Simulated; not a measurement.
## Nudged elastic band run: W8C9O

Input:

```yaml
crystal:
  lattice:
    - [5.8016, 0.0, 0.0]
    - [-2.9008, 5.024333, 0.0]
    - [0.0, 0.0, 15.24425]
  atoms:
    - { symbol: W, position: [0.0, 0.0, 0.0655985] }
    - { symbol: C, position: [0.32865044, 0.1643327, 0.15384933] }
    - { symbol: W, position: [-0.01236149, -0.00618151, 0.25774597] }
    - { symbol: C, position: [0.31438922, 0.15715188, 0.32853077] }
    - { symbol: W, position: [0.0, 0.5, 0.0655985] }
    - { symbol: C, position: [0.33906297, 0.66953174, 0.14925801] }
    - { symbol: W, position: [0.00595511, 0.5030154, 0.24643229] }
    - { symbol: C, position: [0.32745192, 0.66374006, 0.32347808] }
    - { symbol: W, position: [0.5, 0.0, 0.0655985] }
    - { symbol: C, position: [0.83413776, 0.16537659, 0.15332651] }
    - { symbol: W, position: [0.49812318, 0.00274409, 0.25442878] }
    - { symbol: C, position: [0.81824961, 0.19611939, 0.3373567] }
    - { symbol: W, position: [0.5, 0.5, 0.0655985] }
    - { symbol: C, position: [0.8341223, 0.66878865, 0.15332356] }
    - { symbol: W, position: [0.49811908, 0.49535568, 0.25444362] }
    - { symbol: C, position: [0.81820359, 0.62206848, 0.3373673] }
    - { symbol: C, position: [0.84449046, 0.4222233, 0.39896213] }
    - { symbol: O, position: [0.90611024, 0.45315894, 0.47555797] }
basis:
  ecutwfc: 420.0
kpoints:
  mp_grid: { grid: [5, 5, 1] }
hamiltonian:
  xc: pbe
  pseudopotentials: { kind: paw, paw: { folder: soft_1 } }
scf:
  occupations: { method: fermi_dirac, width: 0.05 }
  lower_state_search: "off"
neb:
  images: 7
  f_tol: 0.05
  initial_path: idpp
  max_iterations: 22
  optimiser: lbfgs
  constraints: [{ sites: [0, 4, 8, 12] }]
  final_atoms:
    - { symbol: W, position: [0.0, 0.0, 0.0655985] }
    - { symbol: C, position: [0.33205053, 0.16602526, 0.16065971] }
    - { symbol: W, position: [-0.00476081, -0.0023804, 0.25778768] }
    - { symbol: C, position: [0.4317946, 0.2158973, 0.37014551] }
    - { symbol: W, position: [0.0, 0.5, 0.0655985] }
    - { symbol: C, position: [0.34644459, 0.6732223, 0.15343345] }
    - { symbol: W, position: [0.00176776, 0.50088388, 0.23556822] }
    - { symbol: C, position: [0.29030465, 0.64515233, 0.3380352] }
    - { symbol: W, position: [0.5, 0.0, 0.0655985] }
    - { symbol: C, position: [0.82755551, 0.15594722, 0.15288002] }
    - { symbol: W, position: [0.50119429, 0.00236367, 0.25700307] }
    - { symbol: C, position: [0.863405, 0.21499083, 0.33918555] }
    - { symbol: W, position: [0.5, 0.5, 0.0655985] }
    - { symbol: C, position: [0.8275555, 0.67160829, 0.15288002] }
    - { symbol: W, position: [0.50119429, 0.49883062, 0.25700307] }
    - { symbol: C, position: [0.863405, 0.64841418, 0.33918555] }
    - { symbol: C, position: [1.006215, 0.5031075, 0.37003942] }
    - { symbol: O, position: [1.37430933, 0.18715466, 0.44439595] }
  order_check: false
```

Command:

```bash
$ dft run input.yaml --threads 4 --pin off --max-ram 10240MiB --backend cpu --events-out ev --progress --plain --runs-dir out
```

Output, in part (warnings, iteration lines):

```
NEB end point (image 0): max|allowed force component| = 2.763e-2 eV/Å (the criterion of neb.relax_end_points is 1.000e-2)
NEB end point (image 8): max|allowed force component| = 2.173e-2 eV/Å (the criterion of neb.relax_end_points is 1.000e-2)
NEB iter   1: max|band force component| = 6.122e0 eV/Å  barrier→ = 6.7611 eV  barrier← = 8.7868 eV  Δτ_max = 0.1026 Å  (133 SCF iters)
NEB iter   2: max|band force component| = 4.793e0 eV/Å  barrier→ = 6.0980 eV  barrier← = 8.1237 eV  Δτ_max = 0.2000 Å  (75 SCF iters)
NEB iter   3: max|band force component| = 5.378e0 eV/Å  barrier→ = 5.4850 eV  barrier← = 7.5107 eV  Δτ_max = 0.0924 Å  (76 SCF iters)
NEB iter   4: max|band force component| = 3.930e0 eV/Å  barrier→ = 5.3703 eV  barrier← = 7.3960 eV  Δτ_max = 0.0631 Å  (69 SCF iters)
NEB iter   5: max|band force component| = 3.267e0 eV/Å  barrier→ = 5.2491 eV  barrier← = 7.2748 eV  Δτ_max = 0.2000 Å  (65 SCF iters)
NEB iter   6: max|band force component| = 7.848e0 eV/Å  barrier→ = 4.9168 eV  barrier← = 6.9425 eV  Δτ_max = 0.1201 Å  (72 SCF iters)
NEB iter   7: max|band force component| = 7.474e0 eV/Å  barrier→ = 4.8497 eV  barrier← = 6.8753 eV  Δτ_max = 0.0469 Å  (69 SCF iters)
NEB iter   8: max|band force component| = 4.612e0 eV/Å  barrier→ = 4.8292 eV  barrier← = 6.8549 eV  Δτ_max = 0.1003 Å  (58 SCF iters)
NEB iter   9: max|band force component| = 1.390e1 eV/Å  barrier→ = 4.7098 eV  barrier← = 6.7355 eV  Δτ_max = 0.2000 Å  (67 SCF iters)
NEB iter  10: max|band force component| = 8.407e0 eV/Å  barrier→ = 4.6404 eV  barrier← = 6.6661 eV  Δτ_max = 0.0676 Å  (65 SCF iters)
NEB iter  11: max|band force component| = 6.993e0 eV/Å  barrier→ = 4.6169 eV  barrier← = 6.6426 eV  Δτ_max = 0.2000 Å  (57 SCF iters)
NEB iter  12: max|band force component| = 5.373e1 eV/Å  barrier→ = 4.4782 eV  barrier← = 6.5039 eV  Δτ_max = 0.1737 Å  (65 SCF iters)
NEB iter  13: max|band force component| = 5.637e0 eV/Å  barrier→ = 4.5808 eV  barrier← = 6.6065 eV  Δτ_max = 0.0185 Å  (65 SCF iters)
NEB iter  14: max|band force component| = 4.200e0 eV/Å  barrier→ = 4.5535 eV  barrier← = 6.5792 eV  Δτ_max = 0.0863 Å  (51 SCF iters)
NEB iter  15: max|band force component| = 1.037e1 eV/Å  barrier→ = 4.3598 eV  barrier← = 6.3855 eV  Δτ_max = 0.1584 Å  (69 SCF iters)
NEB iter  16: max|band force component| = 7.939e0 eV/Å  barrier→ = 4.2887 eV  barrier← = 6.3143 eV  Δτ_max = 0.0621 Å  (56 SCF iters)
NEB iter  17: max|band force component| = 5.561e0 eV/Å  barrier→ = 4.2722 eV  barrier← = 6.2979 eV  Δτ_max = 0.1594 Å  (50 SCF iters)
NEB iter  18: max|band force component| = 3.908e1 eV/Å  barrier→ = 4.0932 eV  barrier← = 6.1189 eV  Δτ_max = 0.1330 Å  (63 SCF iters)
NEB iter  19: max|band force component| = 3.507e0 eV/Å  barrier→ = 4.2207 eV  barrier← = 6.2464 eV  Δτ_max = 0.0156 Å  (66 SCF iters)
NEB iter  20: max|band force component| = 1.800e0 eV/Å  barrier→ = 4.1853 eV  barrier← = 6.2110 eV  Δτ_max = 0.0650 Å  (51 SCF iters)
NEB iter  21: max|band force component| = 7.535e0 eV/Å  barrier→ = 3.9907 eV  barrier← = 6.0164 eV  Δτ_max = 0.1140 Å  (62 SCF iters)
NEB iter  22: max|band force component| = 6.863e0 eV/Å  barrier→ = 3.8929 eV  barrier← = 5.9186 eV  Δτ_max = 0.0442 Å  (57 SCF iters)
Error: NEB band did not converge after 22 iterations: max|band force component| = 6.86e0 eV/Å (threshold 5.0e-2); raise `neb.max_iterations` in a new run, which can start from the last band evaluated (`neb.initial_path`, with `crystal.atoms` and `neb.final_atoms` set to its first and last images), …
```

The run ended unconverged. The band didn't meet its force threshold, so its energies are provisional: the largest band force was still 6.86 eV/Å, and over the last iterations the top moved between 3.89 and 4.19 eV. Limits of this set-up: coarse k mesh, thin slab, slab without dipole correction, no dispersion correction for a molecule that may bind weakly, a typed lattice constant that wasn't relaxed here.

Final band (atoms are numbered from 1 in the order of the input):

| image | path coordinate (Å) | energy (eV) | W3–C4 (Å) | C17–O18 (Å) | C4–O18 (Å) |
| --- | --- | --- | --- | --- | --- |
| 0 | 0.00 | 0.00 | 1.96 | 1.21 | 3.72 |
| 1 | 0.57 | 0.16 | 1.97 | 1.21 | 3.76 |
| 2 | 1.17 | 0.84 | 1.97 | 1.24 | 3.24 |
| 3 | 1.82 | 2.33 | 2.00 | 1.42 | 2.82 |
| 4 | 2.35 | 3.89 | 2.02 | 2.00 | 2.51 |
| 5 | 2.89 | 2.63 | 2.07 | 2.28 | 1.85 |
| 6 | 3.54 | -1.45 | 2.32 | 2.74 | 1.19 |
| 7 | 4.26 | -1.29 | 2.50 | 3.24 | 1.33 |
| 8 | 4.85 | -2.03 | 2.78 | 3.37 | 1.17 |

The run took 52 min on 4 threads of Arm Neoverse V1, with other jobs on the host, peak memory 3.7 GiB.
